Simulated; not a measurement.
# MnPt3: tests of the settings

The task, for MnPt3: sweep the smearing width on a coarse mesh.

Computed with an electronic-structure code (DFT r2SCAN, scalar-relativistic, plane waves, PAW, unless a step's input says otherwise).

2 further runs of the same task are left out: 2 that didn't finish.

### Step 1. The system as given

Symmetry: Pm-3m, No. 221, cubic system. Conventional cell: a = 3.897 Å, b = 3.897 Å, c = 3.897 Å, α = 90.00°, β = 90.00°, γ = 90.00°. Mn (site symmetry m-3m) is surrounded by 12 Pt at 2.76 Å. Pt (site symmetry 4/mmm) is surrounded by 4 Mn at 2.76 Å and 8 Pt at 2.76 Å.

Structure file:

```cif
data_structure
_symmetry_space_group_name_H-M 'Pm-3m'
_symmetry_Int_Tables_number 221
_cell_length_a 3.8970
_cell_length_b 3.8970
_cell_length_c 3.8970
_cell_angle_alpha 90.000
_cell_angle_beta 90.000
_cell_angle_gamma 90.000
_cell_volume 59.18
loop_
_atom_site_label
_atom_site_type_symbol
_atom_site_symmetry_multiplicity
_atom_site_Wyckoff_symbol
_atom_site_fract_x
_atom_site_fract_y
_atom_site_fract_z
_atom_site_occupancy
Mn1 Mn 1 a 0.00000 0.00000 0.00000 1
Pt1 Pt 3 c 0.00000 0.50000 0.50000 1
```

The structure comes from the Crystallography Open Database; it is used as listed.

### Step 2. The base run, which the others are set against

input.yaml

```yaml
crystal:
  lattice:
    - [3.897, 0.0, 0.0]
    - [0.0, 3.897, 0.0]
    - [0.0, 0.0, 3.897]
  atoms:
    - { symbol: Mn, position: [0.0, 0.0, 0.0], spin: 4.45 }
    - { symbol: Pt, position: [0.0, 0.5, 0.5], spin: 0.27 }
    - { symbol: Pt, position: [0.5, 0.0, 0.5], spin: 0.27 }
    - { symbol: Pt, position: [0.5, 0.5, 0.0], spin: 0.27 }
basis:
  ecutwfc: 500
kpoints:
  mp_grid: { grid: [12, 12, 12] }
hamiltonian:
  xc: r2scan
scf:
  occupations: { method: gaussian, width: 0.1 }
output:
  forces: true
  stress: true
  eigenvalues: true
  populations: true
magnetization:
  spin_polarized: true
```

It was run beforehand and gave: -10379.1042 eV/atom at zero smearing, pressure 2.13 GPa, largest force 0.000 eV/Å, no gap on the mesh, site moments Mn +4.04, Pt +0.19 (×3) μB, in 19 SCF cycles and 2 min.

### Step 3. Smearing width on a coarse mesh: Gaussian 0.01 eV

input.yaml

```yaml
crystal:
  lattice:
    - [3.897, 0.0, 0.0]
    - [0.0, 3.897, 0.0]
    - [0.0, 0.0, 3.897]
  atoms:
    - { symbol: Mn, position: [0.0, 0.0, 0.0], spin: 4.44 }
    - { symbol: Pt, position: [0.0, 0.5, 0.5], spin: 0.21 }
    - { symbol: Pt, position: [0.5, 0.0, 0.5], spin: 0.21 }
    - { symbol: Pt, position: [0.5, 0.5, 0.0], spin: 0.21 }
basis:
  ecutwfc: 500
kpoints:
  mp_grid: { grid: [6, 6, 6] }
hamiltonian:
  xc: r2scan
scf:
  occupations: { method: gaussian, width: 0.01 }
output:
  forces: true
  stress: true
  eigenvalues: true
  populations: true
magnetization:
  spin_polarized: true
```

Command:

```console
> dft run input.yaml --threads 1 --pin off --max-ram 2560MiB --backend cpu --events-out ev --progress --plain --runs-dir out
```

The program printed:

```text
Warning: RAYON_NUM_THREADS=1 ignored (pool sized by the plan → 1); use --threads N
Engine: dft, aarch64-unknown-linux-gnu
Pseudopotentials: kind: paw
Pseudopotential: Mn, paw, valence charge 15, recommended cutoff 500 eV (meta_gga), Mn.paw
Pseudopotential: Pt, paw, valence charge 18, recommended cutoff 500 eV (meta_gga), Pt.paw
Functional definition: r2SCAN
  parameter k0 = 0.174
  parameter k1 = 0.065
  parameter a1 = 4.9479
  exchange = r2scan_x(k0 = k0, k1 = k1, a1 = a1)
  correlation = r2scan_c
Crystal: 4 atoms, lattice volume = 59.182 Å³
Basis set: ecut = 500 eV, 1503 PW (Γ), exchange–correlation on 120×120×120 points (64 copies of the dense FFT grid, shifted against one another)
Bands: 45, of which v1, the nominal top of the filled ones, is band 35 counted from 1 (34 counted from 0)
Symmetry: 48 space group operations
Space group: Pm-3m (ITA 221), of the structure as read, at distance tolerance 3.9e-5 Å
Magnetic group: BNS 221.92 (UNI 1594), of the structure as read, at distance tolerance 3.9e-5 Å
k-points: 20 of 216
Non-local potential: Mn, projectors of the file, l = 0: 3, l = 1: 2, l = 2: 3, l = 3: 1
Non-local potential: Pt, projectors of the file, l = 0: 3, l = 1: 2, l = 2: 2, l = 3: 1
PAW form: soft (Blöchl's): semilocal exchange-correlation on the pseudo side does not see the compensation charge
PAW frozen core: Mn, regenerated for the run's functional (the file was generated under x = pbe(κ = 0.804, μ = 0.2195149727645171), c = pbe(β = 0.06672455060314922))
PAW frozen core: Pt, regenerated for the run's functional (the file was generated under x = pbe(κ = 0.804, μ = 0.2195149727645171), c = pbe(β = 0.06672455060314922))
PAW one-centre angular grid: Mn, 590 points (default); XC on 160 Gauss nodes
PAW one-centre angular grid: Pt, 590 points (default); XC on 160 Gauss nodes
Initial density: superposition of atomic densities (chi_scale 0.1, normalization cell, long waves kept (reshape's long-wave potential 0.00 eV rms))
Starting moments: Σ|m| = 5.07 μB on 4 of 4 sites
Initial wavefunctions: pseudopotential atomic-orbital guess
Functional: x = r2scan, c = r2scan; τ floored in thin density (d = 2e-4 eV/Å³)
SCF iter   1: F=—  HF=-41517.078128 eV  |F-HF|=—  |Δ(HF+E_count)|=         —  Δρ=6.95e-2 (↑6.95e-2 ↓6.32e-2)  dr2=1.34e1  dr2_τ=9.66e-2  dr2_m=8.41e-2  M=4.695 μB ∫|m|=4.782 μB  β_m=1.00  ethr=3.10e-3  ⟨swp⟩=6.0  Hψ=6140  notcnv=0
Mixer restart at iter 1: flushing history
preconditioner: auto → Resta (q_TF=auto, 2.799 Å⁻¹)  ε∞=9.8  [insulator: Δε(μ)=0.028 eV  Ē_g=9.886 eV  σ=0.010 eV  W_gap=0.87  n_scr=26 (ndim 8)  ℏωp=29.4 eV  f_vac=0.000  D(μ)=1.35/eV (n_scr^D=6)  ε∞_Penn≈9.8]
spin=Collinear: Resta preconditioning applied to the charge; magnetization (m = ρ↑ − ρ↓) channel mixes plain (no charge-response kernel on spin).
SCF iter   2: F=—  HF=-41516.636303 eV  |F-HF|=—  |Δ(HF+E_count)|=   4.42e-1  Δρ=3.86e-2 (↑3.43e-2 ↓3.86e-2)  dr2=4.58e0  dr2_τ=3.23e-2  dr2_m=7.45e-3  M=4.558 μB ∫|m|=4.798 μB  β_m=1.00  ethr=3.10e-3  ⟨swp⟩=3.1  Hψ=3411  notcnv=0  defer=152  κ⁻¹=1.0e0(r=1)
SCF iter   3: F=—  HF=-41516.412643 eV  |F-HF|=—  |Δ(HF+E_count)|=   2.24e-1  Δρ=1.40e-2 (↑1.40e-2 ↓1.20e-2)  dr2=3.29e-1  dr2_τ=4.05e-3  dr2_m=5.20e-3  M=4.466 μB ∫|m|=4.836 μB  β_m=1.00  ethr=3.10e-3  ⟨swp⟩=2.5  Hψ=2989  notcnv=0  defer=154  κ⁻¹=3.8e-2(r=2)
SCF iter   4: F=—  HF=-41516.333769 eV  |F-HF|=—  |Δ(HF+E_count)|=   7.89e-2  Δρ=9.49e-3 (↑7.12e-3 ↓9.49e-3)  dr2=8.76e-2  dr2_τ=3.05e-3  dr2_m=2.68e-3  M=4.517 μB ∫|m|=4.880 μB  β_m=1.00  ethr=4.77e-4  ⟨swp⟩=2.2  Hψ=2895  notcnv=0  defer=156  κ⁻¹=7.2e-3(r=3)
SCF iter   5: F=—  HF=-41516.365648 eV  |F-HF|=—  |Δ(HF+E_count)|=         —  Δρ=6.01e-3 (↑6.01e-3 ↓5.28e-3)  dr2=2.03e-2  dr2_τ=1.61e-3  dr2_m=8.69e-3  M=4.750 μB ∫|m|=5.089 μB  β_m=1.00  ethr=1.27e-4  ⟨swp⟩=2.2  Hψ=3148  notcnv=0  defer=156
Mixer restart at iter 5: flushing history
SCF iter   6: F=—  HF=-41516.377867 eV  |F-HF|=—  |Δ(HF+E_count)|=   1.22e-2  Δρ=3.59e-3 (↑3.59e-3 ↓3.53e-3)  dr2=1.20e-2  dr2_τ=4.55e-4  dr2_m=1.41e-3  M=4.806 μB ∫|m|=5.166 μB  β_m=1.00  ethr=2.94e-5  ⟨swp⟩=2.1  Hψ=2335  notcnv=0  defer=156  κ⁻¹=1.0e0(r=1)
SCF iter   7: F=—  HF=-41516.382658 eV  |F-HF|=—  |Δ(HF+E_count)|=   4.79e-3  Δρ=2.38e-3 (↑1.87e-3 ↓2.38e-3)  dr2=4.12e-3  dr2_τ=1.99e-4  dr2_m=7.71e-4  M=4.806 μB ∫|m|=5.193 μB  β_m=1.00  ethr=1.74e-5  ⟨swp⟩=2.5  Hψ=3033  notcnv=0  defer=156  κ⁻¹=6.9e-2(r=2)
SCF iter   8: F=—  HF=-41516.386661 eV  |F-HF|=—  |Δ(HF+E_count)|=   4.00e-3  Δρ=1.27e-3 (↑1.23e-3 ↓1.27e-3)  dr2=1.96e-3  dr2_τ=5.40e-5  dr2_m=8.78e-5  M=4.806 μB ∫|m|=5.180 μB  β_m=1.00  ethr=5.97e-6  ⟨swp⟩=2.8  Hψ=3156  notcnv=0  defer=156  κ⁻¹=6.2e-2(r=3)
SCF iter   9: F=—  HF=-41516.389004 eV  |F-HF|=—  |Δ(HF+E_count)|=   2.34e-3  Δρ=4.30e-4 (↑4.30e-4 ↓4.27e-4)  dr2=5.30e-4  dr2_τ=2.76e-6  dr2_m=1.51e-6  M=4.806 μB ∫|m|=5.177 μB  β_m=1.00  ethr=2.84e-6  ⟨swp⟩=2.1  Hψ=2884  notcnv=0  defer=156  κ⁻¹=6.1e-3(r=4)
SCF iter  10: F=—  HF=-41516.388994 eV  |F-HF|=—  |Δ(HF+E_count)|=   9.84e-6  Δρ=4.02e-4 (↑4.02e-4 ↓3.95e-4)  dr2=5.17e-5  dr2_τ=8.92e-6  dr2_m=6.61e-5  M=4.806 μB ∫|m|=5.172 μB  β_m=1.00  ethr=7.68e-7  ⟨swp⟩=2.1  Hψ=3047  notcnv=0  defer=156  κ⁻¹=2.8e-3(r=5)
SCF iter  11: F=—  HF=-41516.389131 eV  |F-HF|=—  |Δ(HF+E_count)|=   1.37e-4  Δρ=1.50e-4 (↑1.28e-4 ↓1.50e-4)  dr2=1.84e-5  dr2_τ=6.48e-7  dr2_m=1.54e-6  M=4.806 μB ∫|m|=5.176 μB  β_m=1.00  ethr=7.49e-8  ⟨swp⟩=2.0  Hψ=3282  notcnv=0  defer=156  κ⁻¹=6.0e-4(r=6)
SCF iter  12: F=—  HF=-41516.389149 eV  |F-HF|=—  |Δ(HF+E_count)|=   1.82e-5  Δρ=8.23e-5 (↑8.23e-5 ↓7.74e-5)  dr2=8.08e-6  dr2_τ=1.83e-7  dr2_m=1.95e-7  M=4.806 μB ∫|m|=5.178 μB  β_m=1.00  ethr=2.67e-8  ⟨swp⟩=2.0  Hψ=2942  notcnv=0  defer=156  κ⁻¹=9.7e-5(r=7)
SCF iter  13: F=—  HF=-41516.389162 eV  |F-HF|=—  |Δ(HF+E_count)|=   1.24e-5  Δρ=2.70e-5 (↑2.70e-5 ↓1.73e-5)  dr2=9.86e-7  dr2_τ=1.21e-8  dr2_m=4.25e-8  M=4.806 μB ∫|m|=5.178 μB  β_m=1.00  ethr=1.17e-8  ⟨swp⟩=2.0  Hψ=3191  notcnv=0  defer=156  κ⁻¹=7.4e-6(r=8)
SCF iter  14: F=—  HF=-41516.389163 eV  |F-HF|=—  |Δ(HF+E_count)|=   9.94e-7  Δρ=1.17e-5 (↑1.17e-5 ↓1.12e-5)  dr2=2.23e-7  dr2_τ=4.29e-9  dr2_m=2.30e-9  M=4.806 μB ∫|m|=5.177 μB  β_m=1.00  ethr=1.43e-9  ⟨swp⟩=2.0  Hψ=2773  notcnv=0  defer=156  κ⁻¹=3.2e-6(r=8)
SCF iter  15: F=—  HF=-41516.389162 eV  |F-HF|=—  |Δ(HF+E_count)|=   7.71e-8  Δρ=9.60e-6 (↑9.60e-6 ↓7.30e-6)  dr2=1.01e-7  dr2_τ=1.60e-9  dr2_m=2.52e-9  M=4.806 μB ∫|m|=5.177 μB  β_m=1.00  ethr=3.23e-10  ⟨swp⟩=2.0  Hψ=3046  notcnv=0  defer=156  κ⁻¹=4.2e-6(r=8)
SCF iter  16: F=—  HF=-41516.389163 eV  |F-HF|=—  |Δ(HF+E_count)|=   8.67e-8  Δρ=3.58e-6 (↑3.58e-6 ↓3.00e-6)  dr2=1.48e-8  dr2_τ=2.53e-10  dr2_m=7.87e-10  M=4.806 μB ∫|m|=5.178 μB  β_m=1.00  ethr=1.47e-10  ⟨swp⟩=2.0  Hψ=3170  notcnv=0  defer=156  κ⁻¹=1.5e-6(r=8)
SCF iter  17: F=-41516.389163 eV  HF=-41516.389162 eV  |F-HF|=5.68e-8  |Δ(HF+E_count)|=   9.67e-8  Δρ=2.55e-6 (↑2.55e-6 ↓1.73e-6)  dr2=2.13e-9  dr2_τ=1.79e-10  dr2_m=1.35e-9  M=4.806 μB ∫|m|=5.178 μB  ethr=2.14e-11  ⟨swp⟩=8.7  Hψ=7679  notcnv=0
SCF 1 converged in 17 iterations: F = -41516.389163 eV  dr2 = 2.13e-9
this state was not tested for a lower state beside it, because the mixer in use, unlike msr1, does not test its closes by its own steps (another_mixer; see scf.mixing.algorithm and scf.lower_state_search)
SCF converged after 17 iterations
Magnetization: 4.8056 μB (36.9028 up, 32.0972 down)
Absolute magnetization: 5.1802 μB (∫|ρ↑−ρ↓|, with the PAW one-centre terms)
Spin contamination: 0.2774 ħ² per cell (⟨S²⟩ above its minimum at these occupations)
Per-site moments (μB) at R_I (Å): [(4.043896677371953, 1.1366829895921402), (0.2769776393172338, 1.1366829895921402), (0.2769776393172339, 1.1366829895921402), (0.2769776393172337, 1.1366829895921402)]
Free energy (F): -41516.389163 eV
Harris-Foulkes:  -41516.389162 eV  (|F-HF|=5.68e-8)
Internal energy: -41516.388941 eV  (E = F + TS)
E sigma→0 (E₀):  -41516.389052 eV
Entropy (-TS):   -0.000221 eV (-0.055 meV/atom)
Fermi energy:    21.287326 eV
--- Per-component energies (eV) ---
  E_band       = -699.446330
  E_kinetic    = 2216.808573
  E_local      = -6266.171431  (includes V_loc(G=0)·N_el)
  E_nonlocal   = 855.120974
  E_hartree    = 2405.055320
  E_xc         = -860.880382
  E_vxc        = -1175.787271  (∫ρ·V_xc dr)
  E_paw        = -29755.013137  (= ΣΔE_a)
  E_vpaw       = -1215.750071  (= ΣTr[D̂ρ^β])
  E_aug_tail   = 0.000481  (compensation charges beyond the density's cutoff)
  E_vtau       = 76.223383  (kinetic-family band-sum trace: ∫τ·v_τ [+ j·A + Jᵃ·Aᵃ] dr)
  E_ewald      = -10110.331814
  E_core_change = -0.977526  (= ΣΔE_core)
  E_smearing   = -0.000221  (= −TS)
  E_closure    = 0.000000  (closes the sum)
  Σ components = -41516.389163   (vs F -41516.389163, Δ=0.00e0)
--- Forces (eV/Å), atoms counted from 1 ---
  atom   1  Mn    -0.00000000     0.00000000     0.00000000
  atom   2  Pt     0.00000000     0.00000000     0.00000000
  atom   3  Pt     0.00000000    -0.00000000     0.00000000
  atom   4  Pt     0.00000000     0.00000000     0.00000000
  max |Σ_I F_I| component: 1.20e-28 eV/Å
--- Stress (GPa, compression-positive) ---
        2.456305       0.000000      -0.000000
        0.000000       2.456305       0.000000
       -0.000000       0.000000       2.456305
  P = ⅓ Tr σ = 2.4563 GPa (24.563 kbar)
--- Band table (eV; the first three rows and the last of 40) ---
  k-point 0 ↑: bands = ["-79.2831", "-79.2416", "-79.2416", "-63.4172", "-33.1193", "-33.1193", "-33.1193", "-32.8568", "-32.8568", "-32.8568", "-32.7514", "-32.7514", "-32.7514", "-30.8883", "-30.8883", "-30.8883", "11.2807", "14.0990", "14.6072", "14.6072", "14.8119", "14.8119", "14.8119", "17.6272", "17.6272", "17.6272", "19.3016", "19.3016", "20.6695", "20.6695", "20.7305", "20.7305", "20.7305", "21.2892", "21.7978", "21.7978", "21.7978", "23.2622", "23.2622", "23.2622", "30.0897", "30.0897", "31.9319", "32.9448", "32.9448"]
  k-point 1 ↑: bands = ["-79.2806", "-79.2441", "-79.2416", "-63.4172", "-33.1055", "-33.1055", "-33.0956", "-32.8610", "-32.8610", "-32.8577", "-32.7762", "-32.7606", "-32.7606", "-30.8909", "-30.8894", "-30.8894", "11.6541", "14.3343", "14.7244", "14.8929", "14.9489", "15.0345", "15.0345", "17.4237", "17.7858", "17.7858", "19.1111", "19.3650", "19.8515", "19.8515", "20.3112", "20.5422", "20.7218", "20.9340", "20.9340", "20.9843", "21.7113", "21.7987", "24.8410", "24.8410", "29.9001", "30.2256", "32.8850", "32.8850", "33.0766"]
  k-point 2 ↑: bands = ["-79.2743", "-79.2504", "-79.2416", "-63.4172", "-33.0731", "-33.0731", "-33.0308", "-32.8756", "-32.8756", "-32.8597", "-32.8430", "-32.7776", "-32.7776", "-30.8959", "-30.8914", "-30.8914", "12.6777", "14.7593", "15.0341", "15.3147", "15.6157", "15.6872", "15.6872", "16.9267", "18.1581", "18.1581", "18.3465", "18.3465", "18.6331", "19.2817", "19.4962", "19.5765", "19.9209", "19.9720", "19.9720", "20.5584", "20.7067", "21.8005", "27.1536", "27.1536", "29.5124", "29.5506", "31.5899", "31.5899", "32.4176"]
  k-point 19 ↓: bands = ["-79.0229", "-79.0229", "-79.0229", "-57.7259", "-32.9555", "-32.7676", "-32.7676", "-32.7676", "-32.4821", "-32.4821", "-32.4437", "-32.4437", "-32.4437", "-25.2311", "-25.2311", "-25.2311", "14.4661", "14.4661", "14.4661", "14.5260", "17.5049", "17.5049", "17.5049", "18.4486", "18.4486", "18.4486", "19.2800", "19.2800", "20.9653", "20.9653", "20.9653", "21.0446", "21.7738", "21.7738", "21.7738", "23.9775", "23.9775", "23.9775", "24.5572", "24.5572", "27.9031", "27.9031", "27.9031", "30.5849", "36.8835"]
--- Löwdin populations: 4 sites ---
  site symbol       q [e]    m [muB]
     0     Mn     14.3415     4.1226
     1     Pt     18.0009     0.2653
     2     Pt     18.0009     0.2653
     3     Pt     18.0009     0.2653
  spilling = 0.009506 (of n_electrons = 69.000000)
```

Run time: 28 s. Hardware: 1 thread of Arm Neoverse V2, shared host; peak memory 0.53 GiB.

This run gives -10379.0973 eV/atom at zero smearing, pressure 2.46 GPa and no gap on the mesh. Site moments in spheres: Mn +4.04, Pt +0.28 (×3) μB; cell moment 4.81 μB. The log warns that the state wasn't tested for a lower one.

[end of part 1 of 4]
